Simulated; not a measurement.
# CHGe₂ (doublet): PBE, BLYP, r2SCAN, PBE0, B3LYP, r2SCAN0 over vertical spin and charge gaps and displaced geometries, cc-pVDZ

How well do these functionals follow the top wave-function level for CHGe₂ (doublet) over vertical spin and charge gaps and displaced geometries?

Computed with an electronic-structure code, Gaussian basis. Level: cc-pVDZ, all electrons in the functionals.

To be run: PBE, BLYP, r2SCAN, PBE0, B3LYP, r2SCAN0, at charge 0, doublet; charge 0, quartet; charge 1, singlet; charge 1, triplet; displaced geometry v1; displaced geometry v2 (not every functional at every point).

19 further runs of the same task are left out: 10 that didn't finish, 9 set aside as unsound or not needed. Runs told in other sessions of the task aren't counted.

**1. The system**

The geometry is a PBE0/def2-TZVP stationary point (not a proven minimum). No spin-orbit coupling is included. The filled d shell of Ge may be among the frozen orbitals whatever the setting's name suggests.

4 atoms, charge 0, spin multiplicity 2.

Atoms are counted from 1 here; the program's logs count them from 0.

Bond lengths: C1–Ge2 1.859 Å, C1–Ge3 1.859 Å, Ge2–H4 1.805 Å, Ge3–H4 1.805 Å. Angles: Ge2–C1–Ge3 97.3°, C1–Ge2–H4 80.8°, C1–Ge3–H4 80.8°, Ge2–H4–Ge3 101.2°.

No dispersion term is added. B3LYP takes the VWN-RPA correlation.

The geometry shown and the zero of energy belong to the point charge 0, doublet. The yardstick, UCCSDT(Q), and other wave-function levels (R restricted, U unrestricted, valence and pair active spaces) come from earlier runs.

**2. PBE, charge 0, doublet**

in.yaml

```yaml
crystal:
  periodic: [false, false, false]
  atoms:
    - {symbol: C, position_ang: [0.000000, 1.142498, 0.000000]}
    - {symbol: Ge, position_ang: [0.000000, -0.085908, 1.395128]}
    - {symbol: Ge, position_ang: [0.000000, -0.085908, -1.395128]}
    - {symbol: H, position_ang: [0.000000, -1.231762, 0.000000]}
basis:
  gaussian: {orbitals: cc-pVDZ}
magnetization: {spin_polarized: true, initial_magnetization: 1}
hamiltonian: {xc: {name: PBE}}
output: {orbitals: {seedname: orbitals}}
```

On the command line:

```sh
$ dft run in.yaml --threads 1 --pin off --events-out ev --progress --plain --max-ram 2393MiB
```

What it wrote, shortened:

```text
Functional definition: PBE
  name "PBE"
  cite "Perdew, Burke & Ernzerhof, Phys. Rev. Lett. 77, 3865 (1996) doi:10.1103/PhysRevLett.77.3865"
  parent pbe
[...]
988 factors; their error is unknown
[...]
mean field -114066.13884146 eV, -4191.8532856177 hartree, gradient 3.2e-5 eV, S^2 0.760343; 3 other end points of the search recorded, 0 dependent functions left out
reference -114066.13886750 eV, -4191.8532865746 hartree; 36, 35 occupied and 37, 38 virtual orbitals, 988 factors
Total energy: -114066.13886750 eV, -4191.8532865746 hartree
```

Run time: 3.9 s. Hardware: 1 thread of Intel Xeon Platinum 8488C, shared host.

From the report: ⟨S²⟩ of the determinant 0.760 (pure doublet: 0.75).

**3. PBE, charge 0, quartet**

Changes to in.yaml since step 2:

```diff
@@ -9,3 +9,3 @@
   gaussian: {orbitals: cc-pVDZ}
-magnetization: {spin_polarized: true, initial_magnetization: 1}
+magnetization: {spin_polarized: true, initial_magnetization: 3}
 hamiltonian: {xc: {name: PBE}}
```

Launched as before.

What it wrote, shortened:

```text
Functional definition: PBE
  name "PBE"
  cite "Perdew, Burke & Ernzerhof, Phys. Rev. Lett. 77, 3865 (1996) doi:10.1103/PhysRevLett.77.3865"
  parent pbe
[...]
988 factors; their error is unknown
[...]
mean field -114063.58896488 eV, -4191.7595793820 hartree, gradient 1.3e-5 eV, S^2 3.756895; 17 other end points of the search recorded, 0 dependent functions left out
reference -114063.58899369 eV, -4191.7595804404 hartree; 37, 34 occupied and 36, 39 virtual orbitals, 988 factors
Total energy: -114063.58899369 eV, -4191.7595804404 hartree
```

It took 19 s on 1 thread of Intel Xeon Platinum 8488C, shared host.

From the report: ⟨S²⟩ of the determinant 3.757 (pure quartet: 3.75).

From charge 0, doublet: +58.8 kcal/mol.

**4. PBE, charge 1, singlet**

Changes to in.yaml since step 3:

```diff
@@ -9,3 +9,4 @@
   gaussian: {orbitals: cc-pVDZ}
-magnetization: {spin_polarized: true, initial_magnetization: 3}
+total_charge: 1
+magnetization: {spin_polarized: true, initial_magnetization: 0}
 hamiltonian: {xc: {name: PBE}}
```

Same command.

What it wrote, shortened:

```text
Functional definition: PBE
  name "PBE"
  cite "Perdew, Burke & Ernzerhof, Phys. Rev. Lett. 77, 3865 (1996) doi:10.1103/PhysRevLett.77.3865"
  parent pbe
[...]
988 factors; their error is unknown
[...]
mean field -114057.20394880 eV, -4191.5249343687 hartree, gradient 8.1e-6 eV, S^2 0.832990; 18 other end points of the search recorded, 0 dependent functions left out
reference -114057.20397944 eV, -4191.5249354949 hartree; 35, 35 occupied and 38, 38 virtual orbitals, 988 factors
Total energy: -114057.20397944 eV, -4191.5249354949 hartree
```

It took 30 s on 1 thread of Intel Xeon Platinum 8488C, shared host.

From the report: ⟨S²⟩ of the determinant 0.833 (pure singlet: 0.00). The determinant of PBE (⟨S²⟩ 0.83) is far from a pure spin state, so its energy mixes those of several spin states; that is harmless only where they are near-degenerate.

From charge 0, doublet: +206.0 kcal/mol.

**5. PBE, charge 1, triplet**

Changes to in.yaml since step 4:

```diff
@@ -10,3 +10,3 @@
 total_charge: 1
-magnetization: {spin_polarized: true, initial_magnetization: 0}
+magnetization: {spin_polarized: true, initial_magnetization: 2}
 hamiltonian: {xc: {name: PBE}}
```

The command is unchanged.

What it wrote, shortened:

```text
Functional definition: PBE
  name "PBE"
  cite "Perdew, Burke & Ernzerhof, Phys. Rev. Lett. 77, 3865 (1996) doi:10.1103/PhysRevLett.77.3865"
  parent pbe
[...]
988 factors; their error is unknown
[...]
mean field -114057.42805354 eV, -4191.5331700661 hartree, gradient 8.6e-6 eV, S^2 2.014388; 7 other end points of the search recorded, 0 dependent functions left out
reference -114057.42808417 eV, -4191.5331711917 hartree; 36, 34 occupied and 37, 39 virtual orbitals, 988 factors
Total energy: -114057.42808417 eV, -4191.5331711917 hartree
```

Run time: 8 s. Hardware: 1 thread of Intel Xeon Platinum 8488C, shared host.

From the report: ⟨S²⟩ of the determinant 2.014 (pure triplet: 2.00).

From charge 0, doublet: +200.9 kcal/mol.

**6. PBE, displaced geometry v1**

in.yaml

```yaml
crystal:
  periodic: [false, false, false]
  atoms:
    - {symbol: C, position_ang: [-0.020891, 1.130222, 0.029943]}
    - {symbol: Ge, position_ang: [-0.021724, -0.114326, 1.413918]}
    - {symbol: Ge, position_ang: [0.026240, -0.055016, -1.418952]}
    - {symbol: H, position_ang: [-0.076537, -1.263684, 0.005979]}
basis:
  gaussian: {orbitals: cc-pVDZ}
magnetization: {spin_polarized: true, initial_magnetization: 1}
hamiltonian: {xc: {name: PBE}}
output: {orbitals: {seedname: orbitals}}
```

Same command.

What it wrote, shortened:

```text
Functional definition: PBE
  name "PBE"
  cite "Perdew, Burke & Ernzerhof, Phys. Rev. Lett. 77, 3865 (1996) doi:10.1103/PhysRevLett.77.3865"
  parent pbe
[...]
988 factors; their error is unknown
[...]
mean field -114066.14671531 eV, -4191.8535749763 hartree, gradient 4.1e-5 eV, S^2 0.760556; 1 other end points of the search recorded, 0 dependent functions left out
reference -114066.14674150 eV, -4191.8535759388 hartree; 36, 35 occupied and 37, 38 virtual orbitals, 988 factors
Total energy: -114066.14674150 eV, -4191.8535759388 hartree
```

It took 2.2 s on 1 thread of Intel Xeon Platinum 8488C, shared host.

From the report: ⟨S²⟩ of the determinant 0.761 (pure doublet: 0.75).

From charge 0, doublet: -0.2 kcal/mol.

**7. PBE, displaced geometry v2**

in.yaml

```yaml
crystal:
  periodic: [false, false, false]
  atoms:
    - {symbol: C, position_ang: [0.116188, 1.150197, -0.007024]}
    - {symbol: Ge, position_ang: [-0.048686, -0.069835, 1.399698]}
    - {symbol: Ge, position_ang: [0.027934, -0.102259, -1.398739]}
    - {symbol: H, position_ang: [0.111043, -1.303383, 0.014603]}
basis:
  gaussian: {orbitals: cc-pVDZ}
magnetization: {spin_polarized: true, initial_magnetization: 1}
hamiltonian: {xc: {name: PBE}}
output: {orbitals: {seedname: orbitals}}
```

Same command.

What it wrote, shortened:

```text
Functional definition: PBE
  name "PBE"
  cite "Perdew, Burke & Ernzerhof, Phys. Rev. Lett. 77, 3865 (1996) doi:10.1103/PhysRevLett.77.3865"
  parent pbe
[...]
988 factors; their error is unknown
[...]
mean field -114066.13507370 eV, -4191.8531471553 hartree, gradient 7.6e-5 eV, S^2 0.760922; 1 other end points of the search recorded, 0 dependent functions left out
reference -114066.13510002 eV, -4191.8531481226 hartree; 36, 35 occupied and 37, 38 virtual orbitals, 988 factors
Total energy: -114066.13510002 eV, -4191.8531481226 hartree
```

It took 2.3 s on 1 thread of Intel Xeon Platinum 8488C, shared host.

From the report: ⟨S²⟩ of the determinant 0.761 (pure doublet: 0.75).

From charge 0, doublet: +0.1 kcal/mol.

**8. BLYP, charge 0, doublet**

in.yaml

```yaml
crystal:
  periodic: [false, false, false]
  atoms:
    - {symbol: C, position_ang: [0.000000, 1.142498, 0.000000]}
    - {symbol: Ge, position_ang: [0.000000, -0.085908, 1.395128]}
    - {symbol: Ge, position_ang: [0.000000, -0.085908, -1.395128]}
    - {symbol: H, position_ang: [0.000000, -1.231762, 0.000000]}
basis:
  gaussian: {orbitals: cc-pVDZ}
magnetization: {spin_polarized: true, initial_magnetization: 1}
hamiltonian: {xc: {name: BLYP}}
```

Launched as before.

What it wrote, shortened:

```text
Functional definition: BLYP
  name "BLYP"
  cite "Becke, Phys. Rev. A 38, 3098 (1988) doi:10.1103/PhysRevA.38.3098"
  cite "Lee, Yang & Parr, Phys. Rev. B 37, 785 (1988) doi:10.1103/PhysRevB.37.785"
[...]
988 factors; their error is unknown
[...]
mean field -114087.47950566 eV, -4192.6375405619 hartree, gradient 1.1e-5 eV, S^2 0.758724; 3 other end points of the search recorded, 0 dependent functions left out
reference -114087.47975786 eV, -4192.6375498301 hartree; 36, 35 occupied and 37, 38 virtual orbitals, 988 factors
Total energy: -114087.47975786 eV, -4192.6375498301 hartree
```

Wall time 3.9 s (1 thread of Intel Xeon Platinum 8488C, shared host).

From the report: ⟨S²⟩ of the determinant 0.759 (pure doublet: 0.75).

**9. BLYP, charge 1, triplet**

Changes to in.yaml since step 8:

```diff
@@ -9,3 +9,4 @@
   gaussian: {orbitals: cc-pVDZ}
-magnetization: {spin_polarized: true, initial_magnetization: 1}
+total_charge: 1
+magnetization: {spin_polarized: true, initial_magnetization: 2}
 hamiltonian: {xc: {name: BLYP}}
```

The command is unchanged.

What it wrote, shortened:

```text
Functional definition: BLYP
  name "BLYP"
  cite "Becke, Phys. Rev. A 38, 3098 (1988) doi:10.1103/PhysRevA.38.3098"
  cite "Lee, Yang & Parr, Phys. Rev. B 37, 785 (1988) doi:10.1103/PhysRevB.37.785"
[...]
988 factors; their error is unknown
[...]
mean field -114078.92480875 eV, -4192.3231612490 hartree, gradient 7.7e-6 eV, S^2 2.012542; 7 other end points of the search recorded, 0 dependent functions left out
reference -114078.92508474 eV, -4192.3231713915 hartree; 36, 34 occupied and 37, 39 virtual orbitals, 988 factors
Total energy: -114078.92508474 eV, -4192.3231713915 hartree
```

Wall time 8 s (1 thread of Intel Xeon Platinum 8488C, shared host).

From the report: ⟨S²⟩ of the determinant 2.013 (pure triplet: 2.00).

From charge 0, doublet: +197.3 kcal/mol.

**10. BLYP, displaced geometry v2**

in.yaml

```yaml
crystal:
  periodic: [false, false, false]
  atoms:
    - {symbol: C, position_ang: [0.116188, 1.150197, -0.007024]}
    - {symbol: Ge, position_ang: [-0.048686, -0.069835, 1.399698]}
    - {symbol: Ge, position_ang: [0.027934, -0.102259, -1.398739]}
    - {symbol: H, position_ang: [0.111043, -1.303383, 0.014603]}
basis:
  gaussian: {orbitals: cc-pVDZ}
magnetization: {spin_polarized: true, initial_magnetization: 1}
hamiltonian: {xc: {name: BLYP}}
```

The command is unchanged.

What it wrote, shortened:

```text
Functional definition: BLYP
  name "BLYP"
  cite "Becke, Phys. Rev. A 38, 3098 (1988) doi:10.1103/PhysRevA.38.3098"
  cite "Lee, Yang & Parr, Phys. Rev. B 37, 785 (1988) doi:10.1103/PhysRevB.37.785"
[...]
988 factors; their error is unknown
[...]
mean field -114087.49080609 eV, -4192.6379558450 hartree, gradient 3.8e-5 eV, S^2 0.759257; 2 other end points of the search recorded, 0 dependent functions left out
reference -114087.49106024 eV, -4192.6379651850 hartree; 36, 35 occupied and 37, 38 virtual orbitals, 988 factors
Total energy: -114087.49106024 eV, -4192.6379651850 hartree
```

Wall time 2.8 s (1 thread of Intel Xeon Platinum 8488C, shared host).

From the report: ⟨S²⟩ of the determinant 0.759 (pure doublet: 0.75).

From charge 0, doublet: -0.3 kcal/mol.

**11. r2SCAN, charge 0, doublet**

in.yaml

```yaml
crystal:
  periodic: [false, false, false]
  atoms:
    - {symbol: C, position_ang: [0.000000, 1.142498, 0.000000]}
    - {symbol: Ge, position_ang: [0.000000, -0.085908, 1.395128]}
    - {symbol: Ge, position_ang: [0.000000, -0.085908, -1.395128]}
    - {symbol: H, position_ang: [0.000000, -1.231762, 0.000000]}
basis:
  gaussian: {orbitals: cc-pVDZ}
magnetization: {spin_polarized: true, initial_magnetization: 1}
hamiltonian: {xc: {name: r2SCAN}}
```

The command is unchanged.

What it wrote, shortened:

```text
Functional definition: r2SCAN
  name "r2SCAN"
  cite "Furness, Kaplan, Ning, Perdew & Sun, J. Phys. Chem. Lett. 11, 8208 (2020) doi:10.1021/acs.jpclett.0c02405"
  cite "Furness, Kaplan, Ning, Perdew & Sun, J. Phys. Chem. Lett. 11, 9248 (2020) doi:10.1021/acs.jpclett.0c03077"
  parent r2scan
[...]
988 factors; their error is unknown
[...]
mean field -114083.21299521 eV, -4192.4807491948 hartree, gradient 7.6e-5 eV, S^2 0.770819; 0 other end points of the search recorded, 0 dependent functions left out
reference -114083.21300499 eV, -4192.4807495543 hartree; 36, 35 occupied and 37, 38 virtual orbitals, 988 factors
Total energy: -114083.21300499 eV, -4192.4807495543 hartree
```

Wall time 5.5 s (1 thread of Intel Xeon Platinum 8488C, shared host).

From the report: ⟨S²⟩ of the determinant 0.771 (pure doublet: 0.75).

**12. r2SCAN, charge 0, quartet**

Changes to in.yaml since step 11:

```diff
@@ -9,3 +9,4 @@
   gaussian: {orbitals: cc-pVDZ}
-magnetization: {spin_polarized: true, initial_magnetization: 1}
+magnetization: {spin_polarized: true, initial_magnetization: 3}
 hamiltonian: {xc: {name: r2SCAN}}
+output: {forces: true}
```

The command is unchanged.

What it wrote:

```text
Functional definition: r2SCAN
  name "r2SCAN"
  cite "Furness, Kaplan, Ning, Perdew & Sun, J. Phys. Chem. Lett. 11, 8208 (2020) doi:10.1021/acs.jpclett.0c02405"
  cite "Furness, Kaplan, Ning, Perdew & Sun, J. Phys. Chem. Lett. 11, 9248 (2020) doi:10.1021/acs.jpclett.0c03077"
  parent r2scan
  parameter k0 = 0.174
  parameter k1 = 0.065
  parameter a1 = 4.9479
  exchange = r2scan_x(k0 = k0, k1 = k1, a1 = a1)
  correlation = r2scan_c
988 factors; their error is unknown
mean field evaluation 1: about -114070.4403 eV, gradient 4.1e1 eV
mean field evaluation 2: about -114011.5748 eV, gradient 7.7e1 eV
mean field evaluation 4: about -114080.1708 eV, gradient 8.0e0 eV
mean field evaluation 8: about -114080.7383 eV, gradient 1.7e-1 eV
mean field evaluation 16: about -114080.7263 eV, gradient 7.9e-4 eV
mean field evaluation 32: about -114079.9748 eV, gradient 7.2e0 eV
mean field evaluation 64: about -114080.2540 eV, gradient 1.9e0 eV
mean field evaluation 96: about -114079.8166 eV, gradient 6.1e-1 eV
mean field evaluation 128: about -114078.4051 eV, gradient 1.5e0 eV
mean field -114080.72631451 eV, -4192.3893653645 hartree, gradient 1.3e-5 eV, S^2 3.773329; 21 other end points of the search recorded, 0 dependent functions left out
the calculation of the forces begins
reference -114080.72632454 eV, -4192.3893657331 hartree; 37, 34 occupied and 36, 39 virtual orbitals, 988 factors
Total energy: -114080.72632454 eV, -4192.3893657331 hartree
Atom 0 at     0.000000     1.142498     0.000000 Å, force    -0.000000     0.871698    -0.000000 eV/Å
Atom 1 at     0.000000    -0.085908     1.395128 Å, force     0.000000    -0.485685     1.176779 eV/Å
Atom 2 at     0.000000    -0.085908    -1.395128 Å, force    -0.000000    -0.485685    -1.176779 eV/Å
Atom 3 at     0.000000    -1.231762     0.000000 Å, force    -0.000000     0.099672     0.000000 eV/Å
Dipole moment:    -0.000000    -0.200910     0.000000 e Å
```

Run time: 68 s. Hardware: 1 thread of Intel Xeon Platinum 8488C, shared host.

From the report: ⟨S²⟩ of the determinant 3.773 (pure quartet: 3.75).

From charge 0, doublet: +57.3 kcal/mol.

**13. r2SCAN, charge 1, singlet**

Changes to in.yaml since step 12:

```diff
@@ -9,3 +9,4 @@
   gaussian: {orbitals: cc-pVDZ}
-magnetization: {spin_polarized: true, initial_magnetization: 3}
+total_charge: 1
+magnetization: {spin_polarized: true, initial_magnetization: 0}
 hamiltonian: {xc: {name: r2SCAN}}
```

Launched as before.

What it wrote:

```text
Functional definition: r2SCAN
  name "r2SCAN"
  cite "Furness, Kaplan, Ning, Perdew & Sun, J. Phys. Chem. Lett. 11, 8208 (2020) doi:10.1021/acs.jpclett.0c02405"
  cite "Furness, Kaplan, Ning, Perdew & Sun, J. Phys. Chem. Lett. 11, 9248 (2020) doi:10.1021/acs.jpclett.0c03077"
  parent r2scan
  parameter k0 = 0.174
  parameter k1 = 0.065
  parameter a1 = 4.9479
  exchange = r2scan_x(k0 = k0, k1 = k1, a1 = a1)
  correlation = r2scan_c
988 factors; their error is unknown
mean field evaluation 1: about -114037.3883 eV, gradient 7.4e1 eV
mean field evaluation 2: about -113952.0845 eV, gradient 8.9e1 eV
mean field evaluation 4: about -114072.2369 eV, gradient 1.3e1 eV
mean field evaluation 8: about -114073.5786 eV, gradient 9.8e-1 eV
mean field evaluation 16: about -114073.5808 eV, gradient 2.1e-4 eV
mean field evaluation 32: about -114074.1288 eV, gradient 8.5e-2 eV
mean field evaluation 64: about -114074.0904 eV, gradient 9.0e-2 eV
mean field evaluation 96: about -114074.1287 eV, gradient 2.6e-2 eV
mean field evaluation 128: about -114073.4403 eV, gradient 3.7e0 eV
mean field evaluation 160: about -114074.1295 eV, gradient 1.7e-4 eV
mean field evaluation 192: about -114074.0960 eV, gradient 2.3e-1 eV
mean field evaluation 224: about -114074.1264 eV, gradient 1.4e-1 eV
mean field -114074.12949993 eV, -4192.1469369004 hartree, gradient 1.6e-8 eV, S^2 1.026307; 16 other end points of the search recorded, 0 dependent functions left out
the calculation of the forces begins
reference -114074.12951028 eV, -4192.1469372808 hartree; 35, 35 occupied and 38, 38 virtual orbitals, 988 factors
Total energy: -114074.12951028 eV, -4192.1469372808 hartree
Atom 0 at     0.000000     1.142498     0.000000 Å, force    -0.000000     0.787421    -0.000000 eV/Å
Atom 1 at     0.000000    -0.085908     1.395128 Å, force     0.000000    -0.429348     0.485612 eV/Å
Atom 2 at     0.000000    -0.085908    -1.395128 Å, force     0.000000    -0.429348    -0.485612 eV/Å
Atom 3 at     0.000000    -1.231762     0.000000 Å, force    -0.000000     0.071275     0.000000 eV/Å
Dipole moment:     0.000000    -0.242461    -0.000000 e Å
```

Wall time 79 s (1 thread of Intel Xeon Platinum 8488C, shared host).

From the report: ⟨S²⟩ of the determinant 1.026 (pure singlet: 0.00). The determinant of r2SCAN (⟨S²⟩ 1.03) is far from a pure spin state, so its energy mixes those of several spin states; that is harmless only where they are near-degenerate.

From charge 0, doublet: +209.5 kcal/mol.

**14. r2SCAN, charge 1, triplet**

Changes to in.yaml since step 13:

```diff
@@ -10,3 +10,3 @@
 total_charge: 1
-magnetization: {spin_polarized: true, initial_magnetization: 0}
+magnetization: {spin_polarized: true, initial_magnetization: 2}
 hamiltonian: {xc: {name: r2SCAN}}
```

Launched as before.

What it wrote:

```text
Functional definition: r2SCAN
  name "r2SCAN"
  cite "Furness, Kaplan, Ning, Perdew & Sun, J. Phys. Chem. Lett. 11, 8208 (2020) doi:10.1021/acs.jpclett.0c02405"
  cite "Furness, Kaplan, Ning, Perdew & Sun, J. Phys. Chem. Lett. 11, 9248 (2020) doi:10.1021/acs.jpclett.0c03077"
  parent r2scan
  parameter k0 = 0.174
  parameter k1 = 0.065
  parameter a1 = 4.9479
  exchange = r2scan_x(k0 = k0, k1 = k1, a1 = a1)
  correlation = r2scan_c
988 factors; their error is unknown
mean field evaluation 1: about -114043.6460 eV, gradient 6.9e1 eV
mean field evaluation 2: about -113959.4428 eV, gradient 8.8e1 eV
mean field evaluation 4: about -114073.0785 eV, gradient 1.2e1 eV
mean field evaluation 8: about -114074.4119 eV, gradient 3.1e-1 eV
mean field evaluation 16: about -114074.4068 eV, gradient 2.3e-3 eV
mean field evaluation 32: about -114073.3604 eV, gradient 2.6e-5 eV
mean field evaluation 64: about -114073.3604 eV, gradient 3.8e-2 eV
mean field -114074.40682922 eV, -4192.1571285637 hartree, gradient 1.5e-5 eV, S^2 2.035585; 7 other end points of the search recorded, 0 dependent functions left out
the calculation of the forces begins
reference -114074.40683957 eV, -4192.1571289442 hartree; 36, 34 occupied and 37, 39 virtual orbitals, 988 factors
Total energy: -114074.40683957 eV, -4192.1571289442 hartree
Atom 0 at     0.000000     1.142498     0.000000 Å, force     0.000000     1.205780    -0.000000 eV/Å
Atom 1 at     0.000000    -0.085908     1.395128 Å, force    -0.000000    -0.652419     0.458162 eV/Å
Atom 2 at     0.000000    -0.085908    -1.395128 Å, force     0.000000    -0.652419    -0.458162 eV/Å
Atom 3 at     0.000000    -1.231762     0.000000 Å, force     0.000000     0.099059     0.000000 eV/Å
Dipole moment:     0.000000    -0.212959    -0.000000 e Å
```

Wall time 23 s (1 thread of Intel Xeon Platinum 8488C, shared host).

From the report: ⟨S²⟩ of the determinant 2.036 (pure triplet: 2.00).

From charge 0, doublet: +203.1 kcal/mol.

**15. r2SCAN, displaced geometry v1**

in.yaml

```yaml
crystal:
  periodic: [false, false, false]
  atoms:
    - {symbol: C, position_ang: [-0.020891, 1.130222, 0.029943]}
    - {symbol: Ge, position_ang: [-0.021724, -0.114326, 1.413918]}
    - {symbol: Ge, position_ang: [0.026240, -0.055016, -1.418952]}
    - {symbol: H, position_ang: [-0.076537, -1.263684, 0.005979]}
basis:
  gaussian: {orbitals: cc-pVDZ}
magnetization: {spin_polarized: true, initial_magnetization: 1}
hamiltonian: {xc: {name: r2SCAN}}
```

The command is unchanged.

What it wrote, shortened:

```text
Functional definition: r2SCAN
  name "r2SCAN"
  cite "Furness, Kaplan, Ning, Perdew & Sun, J. Phys. Chem. Lett. 11, 8208 (2020) doi:10.1021/acs.jpclett.0c02405"
  cite "Furness, Kaplan, Ning, Perdew & Sun, J. Phys. Chem. Lett. 11, 9248 (2020) doi:10.1021/acs.jpclett.0c03077"
  parent r2scan
[...]
988 factors; their error is unknown
[...]
mean field -114083.20030580 eV, -4192.4802828676 hartree, gradient 9.7e-6 eV, S^2 0.771407; 0 other end points of the search recorded, 0 dependent functions left out
reference -114083.20031563 eV, -4192.4802832289 hartree; 36, 35 occupied and 37, 38 virtual orbitals, 988 factors
Total energy: -114083.20031563 eV, -4192.4802832289 hartree
```

It took 6 s on 1 thread of Intel Xeon Platinum 8488C, shared host.

From the report: ⟨S²⟩ of the determinant 0.771 (pure doublet: 0.75).

From charge 0, doublet: +0.3 kcal/mol.

[end of part 1 of 3]
